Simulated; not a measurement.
# TiO2: interstitial O

What does interstitial O do to the electrons of TiO2 (I4_1/amd host)? The defect is relaxed in a supercell and its densities are compared with the perfect crystal's.

Program: an electronic-structure code. Level of theory: DFT PBE, scalar-relativistic, plane waves, PAW. These are calculated values, not measurements.

### 1 The starting structure

The structure is tetragonal, space group I4_1/amd (No. 141). Conventional cell: a = 3.784 Å, b = 3.784 Å, c = 9.515 Å, α = 90.00°, β = 90.00°, γ = 90.00°. Ti (site symmetry -4m2) is surrounded by 6 O at 1.93 to 1.98 Å. Around O (site symmetry 2mm) lie 3 Ti at 1.93 to 1.98 Å.

Coordinates:

```xyz
48
Lattice="5.6763 -1.8921 -4.7573 -1.8921 5.6763 -4.7573 7.5684 7.5684 0.0000" Properties=species:S:1:pos:R:3 pbc="T T T"
Ti    0.0000    0.0000    0.0000
Ti    1.8921    1.8921   -4.7573
Ti    5.6763    1.8921   -4.7573
Ti    1.8921    5.6763   -4.7573
Ti    5.6763    5.6763   -4.7573
Ti    3.7842    3.7842    0.0000
Ti    5.6763    9.4605   -4.7573
Ti    9.4605    5.6763   -4.7573
Ti    3.7842    5.6763   -7.1359
Ti    1.8921    3.7842   -2.3786
Ti    5.6763    3.7842   -2.3786
Ti    7.5684    5.6763   -7.1359
Ti    5.6763    7.5684   -2.3786
Ti    7.5684    9.4605   -7.1359
Ti    3.7842    1.8921   -7.1359
Ti    1.8921    0.0000   -2.3786
O     3.7842    3.7842   -7.5346
O     1.8921    1.8921   -2.7773
O     5.6763    1.8921   -2.7773
O     1.8921    5.6763   -2.7773
O     5.6763    5.6763   -2.7773
O     7.5684    7.5684   -7.5346
O     5.6763    9.4605   -2.7773
O     9.4605    5.6763   -2.7773
O     3.7842    5.6763   -5.1560
O     7.5684    1.8921   -5.1560
O     3.7842    9.4605   -5.1560
O     7.5684    5.6763   -5.1560
O    11.3526    5.6763   -5.1560
O     7.5684    9.4605   -5.1560
O     3.7842    1.8921   -5.1560
O     0.0000    5.6763   -5.1560
O     5.6763    0.0000   -4.3586
O     1.8921    3.7842   -4.3586
O     5.6763    3.7842   -4.3586
O     1.8921    7.5684   -4.3586
O     5.6763    7.5684   -4.3586
O     9.4605    3.7842   -4.3586
O     5.6763   11.3526   -4.3586
O     9.4605    7.5684   -4.3586
O     3.7842    3.7842   -1.9800
O     5.6763    5.6763   -6.7373
O     9.4605    5.6763   -6.7373
O     5.6763    9.4605   -6.7373
O     9.4605    9.4605   -6.7373
O     7.5684    7.5684   -1.9800
O     1.8921    5.6763   -6.7373
O     5.6763    1.8921   -6.7373
```

The runs take a perfect supercell of 48 atoms; the defect goes to fractional position (0.250, 0.750, 0.500).

### 2 The perfect supercell

input.yaml

```yaml
crystal:
  lattice:
    - [5.6763, -1.8921, -4.7573]
    - [-1.8921, 5.6763, -4.7573]
    - [7.5684, 7.5684, 0.0]
  atoms:
    - { symbol: Ti, position: [0.0, 0.0, 0.0] }
    - { symbol: Ti, position: [0.5, 0.5, 0.0] }
    - { symbol: Ti, position: [0.75, 0.25, 0.25] }
    - { symbol: Ti, position: [0.25, 0.75, 0.25] }
    - { symbol: Ti, position: [0.5, 0.5, 0.5] }
    - { symbol: Ti, position: [0.0, 0.0, 0.5] }
    - { symbol: Ti, position: [0.25, 0.75, 0.75] }
    - { symbol: Ti, position: [0.75, 0.25, 0.75] }
    - { symbol: Ti, position: [0.625, 0.875, 0.25] }
    - { symbol: Ti, position: [0.125, 0.375, 0.25] }
    - { symbol: Ti, position: [0.375, 0.125, 0.5] }
    - { symbol: Ti, position: [0.875, 0.625, 0.5] }
    - { symbol: Ti, position: [0.125, 0.375, 0.75] }
    - { symbol: Ti, position: [0.625, 0.875, 0.75] }
    - { symbol: Ti, position: [0.875, 0.625, 0.0] }
    - { symbol: Ti, position: [0.375, 0.125, 0.0] }
    - { symbol: O, position: [0.7919, 0.7919, 0.10405] }
    - { symbol: O, position: [0.2919, 0.2919, 0.10405] }
    - { symbol: O, position: [0.5419, 0.0419, 0.35405] }
    - { symbol: O, position: [0.0419, 0.5419, 0.35405] }
    - { symbol: O, position: [0.2919, 0.2919, 0.60405] }
    - { symbol: O, position: [0.7919, 0.7919, 0.60405] }
    - { symbol: O, position: [0.0419, 0.5419, 0.85405] }
    - { symbol: O, position: [0.5419, 0.0419, 0.85405] }
    - { symbol: O, position: [0.4169, 0.6669, 0.35405] }
    - { symbol: O, position: [0.9169, 0.1669, 0.35405] }
    - { symbol: O, position: [0.1669, 0.9169, 0.60405] }
    - { symbol: O, position: [0.6669, 0.4169, 0.60405] }
    - { symbol: O, position: [0.9169, 0.1669, 0.85405] }
    - { symbol: O, position: [0.4169, 0.6669, 0.85405] }
    - { symbol: O, position: [0.6669, 0.4169, 0.10405] }
    - { symbol: O, position: [0.1669, 0.9169, 0.10405] }
    - { symbol: O, position: [0.8331, 0.0831, 0.14595] }
    - { symbol: O, position: [0.3331, 0.5831, 0.14595] }
    - { symbol: O, position: [0.5831, 0.3331, 0.39595] }
    - { symbol: O, position: [0.0831, 0.8331, 0.39595] }
    - { symbol: O, position: [0.3331, 0.5831, 0.64595] }
    - { symbol: O, position: [0.8331, 0.0831, 0.64595] }
    - { symbol: O, position: [0.0831, 0.8331, 0.89595] }
    - { symbol: O, position: [0.5831, 0.3331, 0.89595] }
    - { symbol: O, position: [0.2081, 0.2081, 0.39595] }
    - { symbol: O, position: [0.7081, 0.7081, 0.39595] }
    - { symbol: O, position: [0.9581, 0.4581, 0.64595] }
    - { symbol: O, position: [0.4581, 0.9581, 0.64595] }
    - { symbol: O, position: [0.7081, 0.7081, 0.89595] }
    - { symbol: O, position: [0.2081, 0.2081, 0.89595] }
    - { symbol: O, position: [0.4581, 0.9581, 0.14595] }
    - { symbol: O, position: [0.9581, 0.4581, 0.14595] }
basis:
  ecutwfc: 420
  fft_grid_basis: typed
kpoints:
  mp_grid: { grid: [2, 2, 1] }
hamiltonian:
  xc: pbe
  pseudopotentials: { kind: paw }
scf:
  occupations: { method: gaussian, width: 0.05 }
output:
  forces: true
  stress: false
  eigenvalues: true
  bader: false
  write_density: true
  volumetric_format: npy
```

On the command line:

```
dft run input.yaml --threads 4 --pin off --max-ram 10240MiB --backend cpu --events-out ev --progress --plain --runs-dir out
```

Log (excerpt; [...] marks lines left out):

```text
Warning: RAYON_NUM_THREADS=4 ignored (pool sized by the plan → 4); use --threads N
[...]
Pseudopotentials: kind: paw
Pseudopotential: Ti, paw, valence charge 12, recommended cutoff 420 eV (normal), Ti.paw
Pseudopotential: O, paw, valence charge 6, recommended cutoff 420 eV (normal), O.paw
Functional definition: PBE
[...]
Crystal: 48 atoms, lattice volume = 545.003 Å³
Basis set: ecut = 420 eV, 10631 PW (Γ), exchange–correlation on 108×108×144 points (8 copies of the dense FFT grid, shifted against one another)
Bands: 240, of which v1, the nominal top of the filled ones, is band 192 counted from 1 (191 counted from 0)
Symmetry: 32 space group operations
[...]
SCF iter   7: F=-58219.682374 eV  HF=-58219.682374 eV  |F-HF|=3.09e-8  |Δ(HF+E_count)|=   9.02e-7  Δρ=2.09e-6  dr2=2.04e-8  ethr=2.60e-11  ⟨swp⟩=8.3  Hψ=2583  notcnv=0
[...]
SCF converged after 7 iterations
Free energy (F): -58219.682374 eV
[...]
E sigma→0 (E₀):  -58219.682374 eV
Fermi energy:    8.374010 eV
[...]
--- Forces (eV/Å), atoms counted from 1 ---
  atom   1  Ti    -0.00000011     0.00000011    -0.00000000
  atom   2  Ti    -0.00000011     0.00000011    -0.00000000
  atom   3  Ti    -0.00000011     0.00000011    -0.00000000
  atom   4  Ti    -0.00000011     0.00000011    -0.00000000
  atom   5  Ti    -0.00000011     0.00000011    -0.00000000
  atom   6  Ti    -0.00000011     0.00000011     0.00000000
  atom   7  Ti    -0.00000011     0.00000011    -0.00000000
  atom   8  Ti    -0.00000011     0.00000011    -0.00000000
[...]
--- Band table (eV) ---
[...]
```

Wall time 3.3 s (4 threads of Intel Xeon 6975P-C (Granite Rapids), shared host); peak memory 2.1 GiB.

### 3 Relaxing the defect cell

Atoms within 3.2 Å of the site are nudged at random by about 0.03 Å, and the nearest get small starting moments, so that symmetry and spin can break.

input.yaml

```yaml
crystal:
  lattice:
    - [5.6763, -1.8921, -4.7573]
    - [-1.8921, 5.6763, -4.7573]
    - [7.5684, 7.5684, 0.0]
  atoms:
    - { symbol: Ti, position: [0.0, 0.0, 0.0] }
    - { symbol: Ti, position: [0.5, 0.5, 0.0] }
    - { symbol: Ti, position: [0.75, 0.25, 0.25] }
    - { symbol: Ti, position: [0.2514676512, 0.7528566094, 0.249419105] }
    - { symbol: Ti, position: [0.4989931785, 0.4993071738, 0.5028283749] }
    - { symbol: Ti, position: [0.0035286908, 0.0072940641, 0.4979662969] }
    - { symbol: Ti, position: [0.2533120556, 0.7508131989, 0.7502533694] }
    - { symbol: Ti, position: [0.75, 0.25, 0.75] }
    - { symbol: Ti, position: [0.6310954504, 0.8759801793, 0.2472457182] }
    - { symbol: Ti, position: [0.125, 0.375, 0.25] }
    - { symbol: Ti, position: [0.3800336291, 0.1205922428, 0.4980307229] }
    - { symbol: Ti, position: [0.8752414328, 0.6216684155, 0.5073811891] }
    - { symbol: Ti, position: [0.1208735395, 0.3705952402, 0.749961472] }
    - { symbol: Ti, position: [0.625, 0.875, 0.75] }
    - { symbol: Ti, position: [0.875, 0.625, 0.0] }
    - { symbol: Ti, position: [0.375, 0.125, 0.0] }
    - { symbol: O, position: [0.7919, 0.7919, 0.10405] }
    - { symbol: O, position: [0.2919, 0.2919, 0.10405] }
    - { symbol: O, position: [0.5363998894, 0.0336344668, 0.3605758775] }
    - { symbol: O, position: [0.0419, 0.5419, 0.35405] }
    - { symbol: O, position: [0.2919, 0.2919, 0.60405] }
    - { symbol: O, position: [0.7919, 0.7919, 0.60405] }
    - { symbol: O, position: [0.0419, 0.5419, 0.85405] }
    - { symbol: O, position: [0.5419, 0.0419, 0.85405] }
    - { symbol: O, position: [0.4187860919, 0.6687682412, 0.353193245], spin: 0.5 }
    - { symbol: O, position: [0.9169, 0.1669, 0.35405] }
    - { symbol: O, position: [0.1695802875, 0.9168366089, 0.6091352309], spin: 0.5 }
    - { symbol: O, position: [0.6669, 0.4169, 0.60405] }
    - { symbol: O, position: [0.9169, 0.1669, 0.85405] }
    - { symbol: O, position: [0.4169, 0.6669, 0.85405] }
    - { symbol: O, position: [0.6669, 0.4169, 0.10405] }
    - { symbol: O, position: [0.1669, 0.9169, 0.10405] }
    - { symbol: O, position: [0.8331, 0.0831, 0.14595] }
    - { symbol: O, position: [0.3331, 0.5831, 0.14595] }
    - { symbol: O, position: [0.5831, 0.3331, 0.39595] }
    - { symbol: O, position: [0.0852892191, 0.8404979838, 0.3905643852], spin: 0.5 }
    - { symbol: O, position: [0.3351814825, 0.5780349987, 0.6470457183], spin: 0.5 }
    - { symbol: O, position: [0.8331, 0.0831, 0.64595] }
    - { symbol: O, position: [0.0831, 0.8331, 0.89595] }
    - { symbol: O, position: [0.5831, 0.3331, 0.89595] }
    - { symbol: O, position: [0.2081, 0.2081, 0.39595] }
    - { symbol: O, position: [0.7081, 0.7081, 0.39595] }
    - { symbol: O, position: [0.9598927145, 0.4515267357, 0.6450675282] }
    - { symbol: O, position: [0.4581, 0.9581, 0.64595] }
    - { symbol: O, position: [0.7081, 0.7081, 0.89595] }
    - { symbol: O, position: [0.2081, 0.2081, 0.89595] }
    - { symbol: O, position: [0.4581, 0.9581, 0.14595] }
    - { symbol: O, position: [0.9581, 0.4581, 0.14595] }
    - { symbol: O, position: [0.2488528299, 0.7428893468, 0.5028599001], spin: 0.5 }
magnetization:
  spin_polarized: true
basis:
  ecutwfc: 420
  fft_grid_basis: typed
kpoints:
  mp_grid: { grid: [2, 2, 1] }
hamiltonian:
  xc: pbe
  pseudopotentials: { kind: paw }
scf:
  occupations: { method: gaussian, width: 0.05 }
output:
  forces: true
  stress: false
  eigenvalues: false
  bader: false
  write_density: false
  volumetric_format: npy
  populations: true
relax:
  adjacent_minimum: "off"
  max_steps: 30
  f_tol: 0.05
```

On the command line:

```
dft run input.yaml --threads 4 --pin off --max-ram 10240MiB --backend cpu --events-out ev --progress --plain --runs-dir out
```

Log:

```text
settings of this run that can trade accuracy for cost: output.eigenvalues: false. Do not mix this run's numbers with those of runs without the same settings; the input reference describes each key
Warning: RAYON_NUM_THREADS=4 ignored (pool sized by the plan → 4); use --threads N
Engine: dft, x86_64-unknown-linux-gnu
Pseudopotentials: kind: paw
Pseudopotential: Ti, paw, valence charge 12, recommended cutoff 420 eV (normal), Ti.paw
Pseudopotential: O, paw, valence charge 6, recommended cutoff 420 eV (normal), O.paw
Functional definition: PBE
  parameter kappa = 0.804
  parameter beta = 0.06672455060314922
  exchange = pbe_x(kappa = kappa, mu = beta*pi^2/3)
  correlation = pbe_c(beta = beta)
Crystal: 49 atoms, lattice volume = 545.003 Å³
Basis set: ecut = 420 eV, 10631 PW (Γ), exchange–correlation on 108×108×144 points (8 copies of the dense FFT grid, shifted against one another)
Bands: 246, of which v1, the nominal top of the filled ones, is band 195 counted from 1 (194 counted from 0)
Symmetry: 1 space group operations
Space group: P1 (ITA 1), of the structure as read, at distance tolerance 8.2e-5 Å
Magnetic group: BNS 1.1 (UNI 1), of the structure as read, at distance tolerance 8.2e-5 Å
k-points: 4
Non-local potential: Ti, projectors of the file, l = 0: 3, l = 1: 2, l = 2: 3, l = 3: 1
Non-local potential: O, projectors of the file, l = 0: 2, l = 1: 2, l = 2: 1
PAW form: soft (Blöchl's): semilocal exchange-correlation on the pseudo side does not see the compensation charge
PAW one-centre angular grid: Ti, 590 points (default); XC on 64 Gauss nodes
PAW one-centre angular grid: O, 110 points (default); XC on 64 Gauss nodes
Initial density: superposition of atomic densities (chi_scale 0.1, normalization cell, long waves kept (reshape's long-wave potential 0.24 eV rms))
Starting moments: Σ|m| = 2.5 μB on 5 of 49 sites
Initial wavefunctions: pseudopotential atomic-orbital guess
Functional: x = pbe(κ = 0.804, μ = 0.2195149727645171), c = pbe(β = 0.06672455060314922)
SCF iter   1: F=—  HF=-58775.163071 eV  |F-HF|=—  |Δ(HF+E_count)|=         —  Δρ=5.24e-2 (↑5.24e-2 ↓4.38e-2)  dr2=8.40e1  dr2_m=5.40e-1  M=0.085 μB ∫|m|=1.164 μB  β_m=0.30  ethr=3.10e-3  ⟨swp⟩=5.0  Hψ=7397  notcnv=0  defer=5
Mixer restart at iter 1: flushing history
preconditioner: auto → Kerker (q_TF=auto, 2.580 Å⁻¹)  [metal: Δε(μ)=0.011 eV  Ē_g=9.799 eV  σ=0.050 eV  W_gap=0.12  n_scr=154 (ndim 8)  ℏωp=25.7 eV  f_vac=0.000  D(μ)=11.04/eV (n_scr^D=76)]
spin=Collinear: Kerker preconditioning applied to the charge; magnetization (m = ρ↑ − ρ↓) channel mixes plain (no charge-response kernel on spin).
SCF iter   2: F=—  HF=-58776.976642 eV  |F-HF|=—  |Δ(HF+E_count)|=    1.81e0  Δρ=2.86e-2 (↑2.86e-2 ↓2.51e-2)  dr2=2.81e1  dr2_m=3.15e-1  M=0.442 μB ∫|m|=0.852 μB  β_m=0.44  ethr=3.10e-3  ⟨swp⟩=3.2  Hψ=3348  notcnv=0  defer=309
preconditioner: auto → Resta (q_TF=auto, 2.580 Å⁻¹)  ε∞=8.1  [insulator: Δε(μ)=0.050 eV  Ē_g=9.689 eV  σ=0.050 eV  W_gap=0.52  n_scr=154 (ndim 8)  ℏωp=25.7 eV  f_vac=0.000  D(μ)=16.01/eV (n_scr^D=106)  ε∞_Penn≈8.1]
spin=Collinear: Resta preconditioning applied to the charge; magnetization (m = ρ↑ − ρ↓) channel mixes plain (no charge-response kernel on spin).
SCF iter   3: F=—  HF=-58775.437381 eV  |F-HF|=—  |Δ(HF+E_count)|=    1.54e0  Δρ=1.71e-2 (↑1.71e-2 ↓1.68e-2)  dr2=4.90e0  dr2_m=3.85e-1  M=1.275 μB ∫|m|=1.388 μB  β_m=0.57  ethr=3.10e-3  ⟨swp⟩=2.5  Hψ=2960  notcnv=0  defer=315
SCF iter   4: F=—  HF=-58778.021802 eV  |F-HF|=—  |Δ(HF+E_count)|=    2.58e0  Δρ=1.30e-2 (↑1.30e-2 ↓9.30e-3)  dr2=1.48e0  dr2_m=3.04e-1  M=1.590 μB ∫|m|=1.664 μB  β_m=0.77  ethr=1.26e-3  ⟨swp⟩=2.0  Hψ=3366  notcnv=0  defer=354
SCF iter   5: F=—  HF=-58778.969770 eV  |F-HF|=—  |Δ(HF+E_count)|=   9.48e-1  Δρ=1.12e-2 (↑1.12e-2 ↓6.01e-3)  dr2=1.19e0  dr2_m=1.57e-1  M=1.999 μB ∫|m|=2.079 μB  β_m=0.78  ethr=3.80e-4  ⟨swp⟩=2.6  Hψ=3096  notcnv=0  defer=354
[... 116 lines left out ...]
    - { symbol: O, position: [0.047155488218786734, 0.5420390972015932, 0.35646222699105284] }
    - { symbol: O, position: [0.29491245416556267, 0.28943128936943496, 0.6074298755776111] }
    - { symbol: O, position: [0.7996898243520527, 0.7884769241654355, 0.6077085402578255] }
    - { symbol: O, position: [0.04430138097496977, 0.5402055448652621, 0.8552373555752043] }
    - { symbol: O, position: [0.5453025150585482, 0.03734376938155426, 0.8568891755932232] }
    - { symbol: O, position: [0.4385510215959998, 0.6535982656375798, 0.34188261969411454] }
    - { symbol: O, position: [0.9099690307627294, 0.18279051475967545, 0.3661803284506501] }
    - { symbol: O, position: [0.16193871550493544, 0.9299043369530526, 0.6197743979714134] }
    - { symbol: O, position: [0.671816171347712, 0.4171972228981778, 0.6055178151023042] }
    - { symbol: O, position: [0.9189761897027582, 0.16156056732210194, 0.8585352190091096] }
    - { symbol: O, position: [0.4199523051177215, 0.662802601087784, 0.8556481953541069] }
    - { symbol: O, position: [0.668906170781749, 0.4116247558338993, 0.10746327164317054] }
    - { symbol: O, position: [0.18455051286331803, 0.9070534605383964, 0.09124078994561585] }
    - { symbol: O, position: [0.8470525831240527, 0.07678222443357413, 0.15383424423616884] }
    - { symbol: O, position: [0.3384185681262146, 0.582914866549681, 0.14717733226976967] }
    - { symbol: O, position: [0.5855165285828536, 0.329883919531324, 0.39940721853096417] }
    - { symbol: O, position: [0.03848338051137884, 0.8786220685328499, 0.3518839186014223] }
    - { symbol: O, position: [0.33134579601870523, 0.5893446457744058, 0.6406680008230274] }
    - { symbol: O, position: [0.8368802849505692, 0.08221744911998413, 0.6477208108025511] }
    - { symbol: O, position: [0.08634730059598711, 0.8282003212621807, 0.8997945589403334] }
    - { symbol: O, position: [0.5878178755560468, 0.33094338094509285, 0.8979597683934811] }
    - { symbol: O, position: [0.2161350892466917, 0.1991814976316316, 0.3934620976377529] }
    - { symbol: O, position: [0.706042451795526, 0.7076910900545167, 0.40148584107117685] }
    - { symbol: O, position: [0.9592267295610905, 0.44952991330172576, 0.6514589548359828] }
    - { symbol: O, position: [0.4669040569232075, 0.9540521575443248, 0.6451932241318578] }
    - { symbol: O, position: [0.7109114882157657, 0.704512230465604, 0.8988346740295984] }
    - { symbol: O, position: [0.21185703758251728, 0.2106375639885807, 0.8981504264856921] }
    - { symbol: O, position: [0.4544915273582605, 0.9617806232714813, 0.15486943107782308] }
    - { symbol: O, position: [0.9632675938440154, 0.4572123867288631, 0.14592090010768322] }
    - { symbol: O, position: [0.1365124691685597, 0.7823258861746951, 0.4466328251426648] }
--- Löwdin populations: 49 sites ---
  site symbol       q [e]    m [muB]
     0     Ti     10.6491     0.0000
     1     Ti     10.6442     0.0000
     2     Ti     10.6471    -0.0000
     3     Ti     10.6702     0.0000
     4     Ti     10.6478     0.0000
     5     Ti     10.6687     0.0000
     6     Ti     10.6474    -0.0000
     7     Ti     10.6451     0.0000
     8     Ti     10.6469    -0.0000
     9     Ti     10.6470    -0.0000
    10     Ti     10.6488    -0.0000
    11     Ti     10.6779     0.0000
    12     Ti     10.6426     0.0000
    13     Ti     10.6433     0.0000
    14     Ti     10.6425     0.0000
    15     Ti     10.6493     0.0000
    16      O      6.6399    -0.0000
    17      O      6.6403    -0.0000
    18      O      6.6386     0.0000
    19      O      6.6448    -0.0000
    20      O      6.6429    -0.0000
    21      O      6.6405    -0.0000
    22      O      6.6371    -0.0000
    23      O      6.6437    -0.0000
    24      O      6.6192     0.0000
    25      O      6.6208     0.0000
    26      O      6.6220     0.0000
    27      O      6.6341     0.0000
    28      O      6.6398    -0.0000
    29      O      6.6401     0.0000
    30      O      6.6438    -0.0000
    31      O      6.6209    -0.0000
    32      O      6.6558    -0.0000
    33      O      6.6106    -0.0000
    34      O      6.6253    -0.0000
    35      O      6.3055    -0.0000
    36      O      6.6549    -0.0000
    37      O      6.6092    -0.0000
    38      O      6.6236    -0.0000
    39      O      6.6343    -0.0000
    40      O      6.6441    -0.0000
    41      O      6.6253     0.0000
    42      O      6.6265    -0.0000
    43      O      6.6368    -0.0000
    44      O      6.6393    -0.0000
    45      O      6.6393     0.0000
    46      O      6.6462    -0.0000
    47      O      6.6362     0.0000
    48      O      6.3080     0.0000
  spilling = 0.003315 (of n_electrons = 390.000000)
settings of this run that can trade accuracy for cost: output.eigenvalues: false. Do not mix this run's numbers with those of runs without the same settings; the input reference describes each key
```

It took 3.1 min on 4 threads of Intel Xeon 6975P-C (Granite Rapids), shared host; peak memory 2.9 GiB.

| step | energy from step 1 (eV) | largest force component (eV/Å) |
| --- | --- | --- |
| 1 | 0.000 | 2.304 |
| 2 | -0.938 | 1.329 |
| 3 | -1.388 | 0.269 |
| 4 | -1.459 | 0.188 |
| 5 | -1.549 | 0.387 |
| 6 | -1.610 | 0.253 |
| 7 | -1.720 | 0.294 |
| 8 | -2.301 | 3.873 |
| 9 | -3.177 | 2.531 |
| 10 | -3.898 | 1.404 |
| 11 | -4.014 | 0.552 |
| 12 | -4.066 | 0.390 |
| 13 | -4.095 | 0.119 |
| 14 | -4.104 | 0.042 |

[end of part 1 of 3]
